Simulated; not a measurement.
# CH₄AlNO: one molecule under many settings

Aim: run CH₄AlNO under a spread of inputs, and see what each costs and gives.

Program: an electronic-structure code, Gaussian basis. Level of theory: the settings change from run to run. These are calculated values, not measurements.

### Step 1. The relaxed structure

The geometry comes from an earlier relaxation with PBE0-D4 in a triple-zeta def2 set; it is a stationary point, not always the lowest conformer.

SMILES `N=C[O][AlH2]`, 8 atoms, charge 0, spin multiplicity 1.

Atoms are counted from 1 here; the program's logs count them from 0.

Bond lengths: N1–C2 1.258 Å, N1–H5 1.021 Å, C2–O3 1.340 Å, C2–H6 1.091 Å, O3–Al4 1.708 Å, Al4–H7 1.572 Å, Al4–H8 1.578 Å. Angles: C2–N1–H5 111.9°, N1–C2–O3 128.6°, N1–C2–H6 119.2°, O3–C2–H6 112.1°, C2–O3–Al4 137.3°, O3–Al4–H7 114.8°, O3–Al4–H8 118.5°, H7–Al4–H8 126.7°.

### Step 2. revPBE0/def2-SVP

Options: unrestricted orbitals, D3(BJ) with three-body dispersion.

in.yaml

```yaml
crystal:
  periodic: [false, false, false]
  atoms:
    - {symbol: N, position_ang: [-0.056299, 1.926474, -0.067371]}
    - {symbol: C, position_ang: [0.634509, 1.038817, 0.496689]}
    - {symbol: O, position_ang: [0.362876, -0.264994, 0.642708]}
    - {symbol: Al, position_ang: [-0.320134, -1.518397, -0.295912]}
    - {symbol: H, position_ang: [-0.920211, 1.546213, -0.455704]}
    - {symbol: H, position_ang: [1.580984, 1.316755, 0.963815]}
    - {symbol: H, position_ang: [-0.496185, -2.886468, 0.458653]}
    - {symbol: H, position_ang: [-0.693440, -1.215600, -1.798679]}
basis:
  gaussian: {orbitals: def2-SVP}
magnetization: {spin_polarized: true, initial_magnetization: 0}
hamiltonian: {xc: {name: revPBE0}, dispersion: d3bjatm}
```

On the command line:

```console
$ dft run in.yaml --threads 2 --pin off --events-out ev --progress --plain --max-ram 4352MiB
```

Standard output:

```text
Functional definition: revPBE0
  name "revPBE0"
  cite "Zhang & Yang, Phys. Rev. Lett. 80, 890 (1998) doi:10.1103/PhysRevLett.80.890"
  cite "Adamo & Barone, J. Chem. Phys. 110, 6158 (1999) doi:10.1063/1.478522"
  cite "Perdew, Burke & Ernzerhof, Phys. Rev. Lett. 77, 3865 (1996) doi:10.1103/PhysRevLett.77.3865"
  parameter a = 0.25
  parameter kappa = 1.245
  parameter beta = 0.06672455060314922
  exchange = (1 - a)*pbe_x(kappa = kappa, mu = beta*pi^2/3) + a*exact_x
  correlation = pbe_c(beta = beta)
783 factors; integrals over basis functions are off by at most 1.1e-3 eV
mean field evaluation 1: about -11221.6878 eV, gradient 3.7e1 eV
mean field evaluation 2: about -11215.4099 eV, gradient 5.3e1 eV
mean field evaluation 4: about -11227.0346 eV, gradient 1.9e0 eV
mean field evaluation 8: about -11227.2330 eV, gradient 1.5e-1 eV
mean field evaluation 16: about -11227.2331 eV, gradient 1.2e-5 eV
mean field -11227.23310498 eV, -412.5932065160 hartree, gradient 1.2e-5 eV, S^2 0.000000; 0 other end points of the search recorded, 0 dependent functions left out
reference -11227.23314123 eV, -412.5932078484 hartree; 19, 19 occupied and 61, 61 virtual orbitals, 783 factors
Total energy: -11227.51772585 eV, -412.6036661400 hartree
```

Run time: 2 s. Hardware: 2 threads of Arm Neoverse V1, shared host.

⟨S²⟩ 0.000.

### Step 3. CAM-B3LYP/6-31++G**

in.yaml: that of step 2 with these lines changed.

```diff
@@ -12,4 +12,3 @@
 basis:
-  gaussian: {orbitals: def2-SVP}
-magnetization: {spin_polarized: true, initial_magnetization: 0}
-hamiltonian: {xc: {name: revPBE0}, dispersion: d3bjatm}
+  gaussian: {orbitals: "6-31++G**"}
+hamiltonian: {xc: {name: CAM-B3LYP}}
```

Same command.

Standard output, shortened:

```text
Functional definition: CAM-B3LYP
  name "CAM-B3LYP"
  cite "Yanai, Tew & Handy, Chem. Phys. Lett. 393, 51 (2004) doi:10.1016/j.cplett.2004.06.011"
  cite "Iikura, Tsuneda, Yanai & Hirao, J. Chem. Phys. 115, 3540 (2001) doi:10.1063/1.1383587"
  cite "Becke, Phys. Rev. A 38, 3098 (1988) doi:10.1103/PhysRevA.38.3098"
  cite "Lee, Yang & Parr, Phys. Rev. B 37, 785 (1988) doi:10.1103/PhysRevB.37.785"
  cite "Vosko, Wilk & Nusair, Can. J. Phys. 58, 1200 (1980) doi:10.1139/p80-159"
[...]
  # Exact exchange under (alpha + beta erf(omega r))/r, Becke's under what is left of 1/r.
[...]
1028 factors; their error is unknown
294 factors; integrals over basis functions are off by at most 3.6e-5 eV
[...]
mean field -11234.57500512 eV, -412.8630163697 hartree, gradient 4.7e-5 eV, S^2 0.000000; 0 other end points of the search recorded, 0 dependent functions left out
reference -11234.57516633 eV, -412.8630222942 hartree; 19, 19 occupied and 85, 85 virtual orbitals, 1028 factors
Total energy: -11234.57516633 eV, -412.8630222942 hartree
```

Wall time 2 s (2 threads of Arm Neoverse V1, shared host).

### Step 4. SVWN5/cc-pVDZ

in.yaml: that of step 3 with these lines changed.

```diff
@@ -12,3 +12,3 @@
 basis:
-  gaussian: {orbitals: "6-31++G**"}
-hamiltonian: {xc: {name: CAM-B3LYP}}
+  gaussian: {orbitals: cc-pVDZ}
+hamiltonian: {xc: {name: SVWN5}}
```

Launched as before.

Standard output:

```text
Functional definition: SVWN5
  name "SVWN5"
  cite "Dirac, Proc. Camb. Phil. Soc. 26, 376 (1930) doi:10.1017/S0305004100016108"
  cite "Slater, Phys. Rev. 81, 385 (1951) doi:10.1103/PhysRev.81.385"
  cite "Vosko, Wilk & Nusair, Can. J. Phys. 58, 1200 (1980) doi:10.1139/p80-159"
  exchange = slater_x
  correlation = vwn5_c
998 factors; their error is unknown
mean field evaluation 1: about -11162.4933 eV, gradient 6.3e1 eV
mean field evaluation 2: about -11093.6725 eV, gradient 1.4e2 eV
mean field evaluation 4: about -11170.0950 eV, gradient 1.8e1 eV
mean field evaluation 8: about -11170.8274 eV, gradient 2.7e-1 eV
mean field evaluation 16: about -11170.7778 eV, gradient 1.6e-4 eV
mean field -11170.77782886 eV, -410.5185133856 hartree, gradient 5.6e-5 eV, S^2 0.000000; 0 other end points of the search recorded, 0 dependent functions left out
reference -11170.77786779 eV, -410.5185148161 hartree; 19, 19 occupied and 61, 61 virtual orbitals, 998 factors
Total energy: -11170.77786779 eV, -410.5185148161 hartree
```

Run time: 0.65 s. Hardware: 2 threads of Arm Neoverse V1, shared host.

### Step 5. BLYP/cc-pVTZ-DK

Set apart from the defaults: multiplicity 3, D3(BJ) dispersion.

in.yaml: that of step 4 with these lines changed.

```diff
@@ -12,3 +12,5 @@
 basis:
-  gaussian: {orbitals: cc-pVDZ}
-hamiltonian: {xc: {name: SVWN5}}
+  gaussian: {orbitals: cc-pVTZ-DK}
+magnetization: {spin_polarized: true, initial_magnetization: 2}
+hamiltonian: {xc: {name: BLYP}, dispersion: d3bj}
+output: {forces: true}
```

Same command.

Standard output, shortened:

```text
Functional definition: BLYP
  name "BLYP"
  cite "Becke, Phys. Rev. A 38, 3098 (1988) doi:10.1103/PhysRevA.38.3098"
  cite "Lee, Yang & Parr, Phys. Rev. B 37, 785 (1988) doi:10.1103/PhysRevB.37.785"
[...]
1020 factors; their error is unknown
[...]
mean field -11247.53521483 eV, -413.3392952919 hartree, gradient 9.5e-6 eV, S^2 2.003357; 8 other end points of the search recorded, 0 dependent functions left out
[...]
reference -11247.53555409 eV, -413.3393077593 hartree; 20, 18 occupied and 160, 162 virtual orbitals, 1020 factors
Total energy: -11247.81848239 eV, -413.3497051828 hartree
Relativity: scalar
Atom 0 at    -0.056299     1.926474    -0.067371 Å, force    -1.129715     0.156738    -1.441753 eV/Å
Atom 1 at     0.634509     1.038817     0.496689 Å, force     2.294387    -0.707779     2.368499 eV/Å
Atom 2 at     0.362876    -0.264994     0.642708 Å, force     0.415256     1.638114    -0.126022 eV/Å
Atom 3 at    -0.320134    -1.518397    -0.295912 Å, force    -0.716435    -1.226913    -0.712268 eV/Å
Atom 4 at    -0.920211     1.546213    -0.455704 Å, force    -0.687154     0.459624    -0.087492 eV/Å
Atom 5 at     1.580984     1.316755     0.963815 Å, force     0.010419     0.086282     0.157692 eV/Å
Atom 6 at    -0.496185    -2.886468     0.458653 Å, force    -0.045085    -0.435340     0.232153 eV/Å
Atom 7 at    -0.693440    -1.215600    -1.798679 Å, force    -0.141674     0.029274    -0.390809 eV/Å
Dipole moment:     0.080519     0.215104     0.074341 e Å
```

Run time: 16 s. Hardware: 2 threads of Arm Neoverse V1, shared host; peak memory 0.45 GiB.

Largest force 3.373 eV/Å, dipole 1.16 D, ⟨S²⟩ 2.003.

### Step 6. RPBE/6-31G*

Set apart from the defaults: charge +1, multiplicity 2, a grid of angular degree 23, high accuracy, the search for lower states set to full.

in.yaml: that of step 5 with these lines changed.

```diff
@@ -12,5 +12,7 @@
 basis:
-  gaussian: {orbitals: cc-pVTZ-DK}
-magnetization: {spin_polarized: true, initial_magnetization: 2}
-hamiltonian: {xc: {name: BLYP}, dispersion: d3bj}
-output: {forces: true}
+  gaussian: {orbitals: "6-31G*", final_grid: {core_spheres: 8, valence_spheres: 7, degree: 23}}
+total_charge: 1
+magnetization: {spin_polarized: true, initial_magnetization: 1}
+hamiltonian: {xc: {name: RPBE}}
+accuracy: high
+scf: {lower_state_search: full}
```

Same command.

Standard output, shortened:

```text
Functional definition: RPBE
  name "RPBE"
  cite "Hammer, Hansen & Nørskov, Phys. Rev. B 59, 7413 (1999) doi:10.1103/PhysRevB.59.7413"
  cite "Perdew, Burke & Ernzerhof, Phys. Rev. Lett. 77, 3865 (1996) doi:10.1103/PhysRevLett.77.3865"
[...]
1588 factors; integrals over basis functions are off by at most 3.2e-9 eV
[...]
mean field -11225.55453187 eV, -412.5315200921 hartree, gradient 7.8e-8 eV, S^2 0.754650; 8 other end points of the search recorded, 0 dependent functions left out
reference -11225.55453599 eV, -412.5315202436 hartree; 19, 18 occupied and 53, 54 virtual orbitals, 1588 factors
Total energy: -11225.55453599 eV, -412.5315202436 hartree
```

Run time: 5.5 s. Hardware: 2 threads of Arm Neoverse V1, shared host.

⟨S²⟩ 0.755.

### Step 7. PBE0/def2-TZVP

This run has multiplicity 3, D4 dispersion.

in.yaml: that of step 6 with these lines changed.

```diff
@@ -12,7 +12,4 @@
 basis:
-  gaussian: {orbitals: "6-31G*", final_grid: {core_spheres: 8, valence_spheres: 7, degree: 23}}
-total_charge: 1
-magnetization: {spin_polarized: true, initial_magnetization: 1}
-hamiltonian: {xc: {name: RPBE}}
-accuracy: high
-scf: {lower_state_search: full}
+  gaussian: {orbitals: def2-TZVP}
+magnetization: {spin_polarized: true, initial_magnetization: 2}
+hamiltonian: {xc: {name: PBE0}, dispersion: d4}
```

Launched as before.

Standard output:

```text
Functional definition: PBE0
  name "PBE0"
  cite "Adamo & Barone, J. Chem. Phys. 110, 6158 (1999) doi:10.1063/1.478522"
  cite "Perdew, Burke & Ernzerhof, Phys. Rev. Lett. 77, 3865 (1996) doi:10.1103/PhysRevLett.77.3865"
  parent pbe
  parameter a = 0.25
  parameter kappa = 0.804
  parameter beta = 0.06672455060314922
  exchange = (1 - a)*pbe_x(kappa = kappa, mu = beta*pi^2/3) + a*exact_x
  correlation = pbe_c(beta = beta)
941 factors; their error is unknown
mean field evaluation 1: about -11206.4210 eV, gradient 5.6e1 eV
mean field evaluation 2: about -10955.2685 eV, gradient 1.7e2 eV
mean field evaluation 4: about -11211.6196 eV, gradient 4.8e1 eV
mean field evaluation 8: about -11224.6273 eV, gradient 6.3e0 eV
mean field evaluation 16: about -11224.9810 eV, gradient 1.6e-1 eV
mean field evaluation 32: about -11225.1842 eV, gradient 1.8e-5 eV
mean field -11225.18422320 eV, -412.5179114993 hartree, gradient 1.0e-5 eV, S^2 2.007638; 4 other end points of the search recorded, 0 dependent functions left out
reference -11225.18425682 eV, -412.5179127351 hartree; 20, 18 occupied and 134, 136 virtual orbitals, 941 factors
Total energy: -11225.29427324 eV, -412.5219557639 hartree
```

Wall time 14 s (2 threads of Arm Neoverse V1, shared host); peak memory 0.51 GiB.

⟨S²⟩ 2.008.

### Step 8. wPBEh/cc-pVTZ

This run has atoms shaken by 0.08 Å, the search for lower states set to full.

in.yaml

```yaml
crystal:
  periodic: [false, false, false]
  atoms:
    - {symbol: N, position_ang: [-0.061757, 1.825211, -0.113292]}
    - {symbol: C, position_ang: [0.617811, 0.970319, 0.413293]}
    - {symbol: O, position_ang: [0.387202, -0.166222, 0.736044]}
    - {symbol: Al, position_ang: [-0.393271, -1.474486, -0.262643]}
    - {symbol: H, position_ang: [-0.799268, 1.383093, -0.640401]}
    - {symbol: H, position_ang: [1.567255, 1.211486, 0.882111]}
    - {symbol: H, position_ang: [-0.391084, -2.978403, 0.471089]}
    - {symbol: H, position_ang: [-0.773752, -1.226517, -1.547603]}
basis:
  gaussian: {orbitals: cc-pVTZ}
hamiltonian: {xc: {name: wPBEh}}
scf: {lower_state_search: full}
output: {forces: true}
```

Launched as before.

Standard output, shortened:

```text
Functional definition: wPBEh
  name "wPBEh"
  cite "Heyd, Scuseria & Ernzerhof, J. Chem. Phys. 118, 8207 (2003) doi:10.1063/1.1564060"
  cite "Krukau, Vydrov, Izmaylov & Scuseria, J. Chem. Phys. 125, 224106 (2006) doi:10.1063/1.2404663"
  cite "Heyd & Scuseria, J. Chem. Phys. 120, 7274 (2004) doi:10.1063/1.1668634"
  cite "Ernzerhof & Perdew, J. Chem. Phys. 109, 3313 (1998) doi:10.1063/1.476928"
  cite "Perdew, Burke & Ernzerhof, Phys. Rev. Lett. 77, 3865 (1996) doi:10.1103/PhysRevLett.77.3865"
  parent pbe
[...]
1043 factors; their error is unknown
99 factors; integrals over basis functions are off by at most 7.3e-7 eV
[...]
mean field -11229.41106043 eV, -412.6732449025 hartree, gradient 1.5e-5 eV, S^2 0.000000; 2 other end points of the search recorded, 0 dependent functions left out
[...]
reference -11229.41110464 eV, -412.6732465275 hartree; 19, 19 occupied and 161, 161 virtual orbitals, 1043 factors
Total energy: -11229.41110464 eV, -412.6732465275 hartree
Atom 0 at    -0.061757     1.825211    -0.113292 Å, force    -1.554219     3.123069    -3.044250 eV/Å
Atom 1 at     0.617811     0.970319     0.413293 Å, force     4.233396     4.962697     1.777537 eV/Å
Atom 2 at     0.387202    -0.166222     0.736044 Å, force    -2.855842   -10.237677     0.325120 eV/Å
Atom 3 at    -0.393271    -1.474486    -0.262643 Å, force     1.946009    -1.194448     5.577570 eV/Å
Atom 4 at    -0.799268     1.383093    -0.640401 Å, force    -1.069043     0.102062     0.101050 eV/Å
Atom 5 at     1.567255     1.211486     0.882111 Å, force     0.650000     1.167852    -0.043827 eV/Å
Atom 6 at    -0.391084    -2.978403     0.471089 Å, force    -0.055815     1.092891    -0.399473 eV/Å
Atom 7 at    -0.773752    -1.226517    -1.547603 Å, force    -1.294487     0.983554    -4.293727 eV/Å
Dipole moment:    -0.158694    -0.668276    -0.166326 e Å
```

It took 6 s on 2 threads of Arm Neoverse V1, shared host; peak memory 0.45 GiB.

Largest force 10.634 eV/Å, dipole 3.39 D.

### Step 9. B97M-V/6-31G*

This run has coordinates scaled by 0.92.

in.yaml

```yaml
crystal:
  periodic: [false, false, false]
  atoms:
    - {symbol: N, position_ang: [-0.051795, 1.772356, -0.061981]}
    - {symbol: C, position_ang: [0.583748, 0.955712, 0.456954]}
    - {symbol: O, position_ang: [0.333846, -0.243794, 0.591291]}
    - {symbol: Al, position_ang: [-0.294524, -1.396925, -0.272239]}
    - {symbol: H, position_ang: [-0.846594, 1.422516, -0.419248]}
    - {symbol: H, position_ang: [1.454505, 1.211415, 0.886710]}
    - {symbol: H, position_ang: [-0.456490, -2.655551, 0.421961]}
    - {symbol: H, position_ang: [-0.637965, -1.118352, -1.654784]}
basis:
  gaussian: {orbitals: "6-31G*"}
hamiltonian: {xc: {name: B97M-V}}
```

Same command.

Standard output, shortened:

```text
Functional definition: B97M-V
  name "B97M-V"
  cite "Mardirossian & Head-Gordon, J. Chem. Phys. 142, 074111 (2015) doi:10.1063/1.4907719"
  cite "Becke, J. Chem. Phys. 107, 8554 (1997) doi:10.1063/1.475007"
  cite "Vydrov & Van Voorhis, J. Chem. Phys. 133, 244103 (2010) doi:10.1063/1.3521275"
  # Of w^i u^j: cxij and so on, Table III.
[...]
  gx(w, u) = cx00 + cx01*u + cx02*u^2 + (cx10 + cx11*u)*w
  gss(w, u) = css00 + css02*u^2 + css10*w + (css32*w^3 + css42*w^4)*u^2
  gos(w, u) = cos00 + cos01*u + cos03*u^3 + cos10*w + cos32*w^3*u^2
[...]
      + integral(e_c_pw_mod_opposite_spin*gos(b97_w_opposite, b97_u_opposite)) + vv10(b, c)
862 factors; their error is unknown
[...]
mean field -11231.68907203 eV, -412.7569602849 hartree, gradient 2.8e-5 eV, S^2 0.000000; 0 other end points of the search recorded, 0 dependent functions left out
reference -11231.68913249 eV, -412.7569625069 hartree; 19, 19 occupied and 53, 53 virtual orbitals, 862 factors
Total energy: -11231.68913249 eV, -412.7569625069 hartree
```

Run time: 4.7 s. Hardware: 2 threads of Arm Neoverse V1, shared host.

### Step 10. HSE06/def2-SVPD

Set apart from the defaults: multiplicity 3, D3(BJ) dispersion, high accuracy, the search for lower states set to off.

in.yaml

```yaml
crystal:
  periodic: [false, false, false]
  atoms:
    - {symbol: N, position_ang: [-0.056299, 1.926474, -0.067371]}
    - {symbol: C, position_ang: [0.634509, 1.038817, 0.496689]}
    - {symbol: O, position_ang: [0.362876, -0.264994, 0.642708]}
    - {symbol: Al, position_ang: [-0.320134, -1.518397, -0.295912]}
    - {symbol: H, position_ang: [-0.920211, 1.546213, -0.455704]}
    - {symbol: H, position_ang: [1.580984, 1.316755, 0.963815]}
    - {symbol: H, position_ang: [-0.496185, -2.886468, 0.458653]}
    - {symbol: H, position_ang: [-0.693440, -1.215600, -1.798679]}
basis:
  gaussian: {orbitals: def2-SVPD}
magnetization: {spin_polarized: true, initial_magnetization: 2}
hamiltonian: {xc: {name: HSE06}, dispersion: d3bj}
accuracy: high
scf: {lower_state_search: off}
output: {forces: true}
```

Launched as before.

Standard output:

```text
Functional definition: HSE06
  name "HSE06"
  cite "Heyd, Scuseria & Ernzerhof, J. Chem. Phys. 118, 8207 (2003) doi:10.1063/1.1564060"
  cite "Krukau, Vydrov, Izmaylov & Scuseria, J. Chem. Phys. 125, 224106 (2006) doi:10.1063/1.2404663"
  cite "Heyd & Scuseria, J. Chem. Phys. 120, 7274 (2004) doi:10.1063/1.1668634"
  cite "Ernzerhof & Perdew, J. Chem. Phys. 109, 3313 (1998) doi:10.1063/1.476928"
  cite "Perdew, Burke & Ernzerhof, Phys. Rev. Lett. 77, 3865 (1996) doi:10.1103/PhysRevLett.77.3865"
  parent pbe
  parameter a = 0.25
  parameter omega = 0.11/bohr
  # The whole range is PBE's own exchange, as in plane waves. The composition of these papers is wPBEh.
  exchange = pbe_x - a*pbe_x_sr(omega) + a*exact_x_sr(omega)
  correlation = pbe_c
these checks for a lower state are left out or cut short: stability, starts, cluster_reference, orbital_swaps, neighbouring_geometries, increment
2411 factors; integrals over basis functions are off by at most 3.7e-9 eV
150 factors; integrals over basis functions are off by at most 1.9e-9 eV
mean field evaluation 1: about -11200.0808 eV, gradient 5.1e1 eV
mean field evaluation 2: about -10928.9291 eV, gradient 1.8e2 eV
mean field evaluation 4: about -11213.3745 eV, gradient 2.2e1 eV
mean field evaluation 8: about -11217.1432 eV, gradient 1.7e0 eV
mean field evaluation 16: about -11217.2942 eV, gradient 7.6e-1 eV
mean field -11217.46818377 eV, -412.2343522804 hartree, gradient 8.9e-8 eV, S^2 2.007123; 0 other end points of the search recorded, 0 dependent functions left out
the calculation of the forces begins
reference -11217.46818887 eV, -412.2343524678 hartree; 20, 18 occupied and 99, 101 virtual orbitals, 2411 factors
Total energy: -11217.55670578 eV, -412.2376054044 hartree
Atom 0 at    -0.056299     1.926474    -0.067371 Å, force    -6.104428     6.434545    -5.482784 eV/Å
Atom 1 at     0.634509     1.038817     0.496689 Å, force     6.935750    -7.581503     6.055638 eV/Å
Atom 2 at     0.362876    -0.264994     0.642708 Å, force     0.408403     2.043145    -0.363682 eV/Å
Atom 3 at    -0.320134    -1.518397    -0.295912 Å, force    -0.697998    -1.350712    -0.645350 eV/Å
Atom 4 at    -0.920211     1.546213    -0.455704 Å, force    -0.412192     0.258491     0.095458 eV/Å
Atom 5 at     1.580984     1.316755     0.963815 Å, force    -0.059912     0.058197     0.297231 eV/Å
Atom 6 at    -0.496185    -2.886468     0.458653 Å, force     0.004991    -0.014973     0.072048 eV/Å
Atom 7 at    -0.693440    -1.215600    -1.798679 Å, force    -0.074614     0.152810    -0.028559 eV/Å
Dipole moment:    -0.067861    -0.044956    -0.045440 e Å
Checks for a lower state left out: stability, starts, cluster_reference, orbital_swaps, neighbouring_geometries, increment
```

It took 13 s on 2 threads of Arm Neoverse V1, shared host; peak memory 0.52 GiB.

Largest force 11.927 eV/Å, dipole 0.45 D, ⟨S²⟩ 2.007.

### Step 11. The runs in one table

```csv
level,charge,multiplicity,geometry,functions,energy (eV),time
revPBE0/def2-SVP,0,1,relaxed,80,-11227.518,2 s
CAM-B3LYP/6-31++G**,0,1,relaxed,104,-11234.575,2 s
SVWN5/cc-pVDZ,0,1,relaxed,80,-11170.778,0.65 s
BLYP/cc-pVTZ-DK,0,3,relaxed,180,-11247.818,16 s
RPBE/6-31G*,1,2,relaxed,72,-11225.555,5.5 s
PBE0/def2-TZVP,0,3,relaxed,154,-11225.294,14 s
wPBEh/cc-pVTZ,0,1,shaken,180,-11229.411,6 s
B97M-V/6-31G*,0,1,scaled,72,-11231.689,4.7 s
HSE06/def2-SVPD,0,3,relaxed,119,-11217.557,13 s
```

### Step 12. Results

```
                                         quantity                  value
                                             runs                      9
                                         quickest  SVWN5/cc-pVDZ, 0.65 s
                                          slowest  BLYP/cc-pVTZ-DK, 16 s
spread of total energies, same state and geometry                63.8 eV
```

BLYP/cc-pVTZ-DK took 25 times as long as SVWN5/cc-pVDZ. The jobs differ in tasks and options as well as level. The totals spread over 64 eV; they can't be compared across methods or bases.
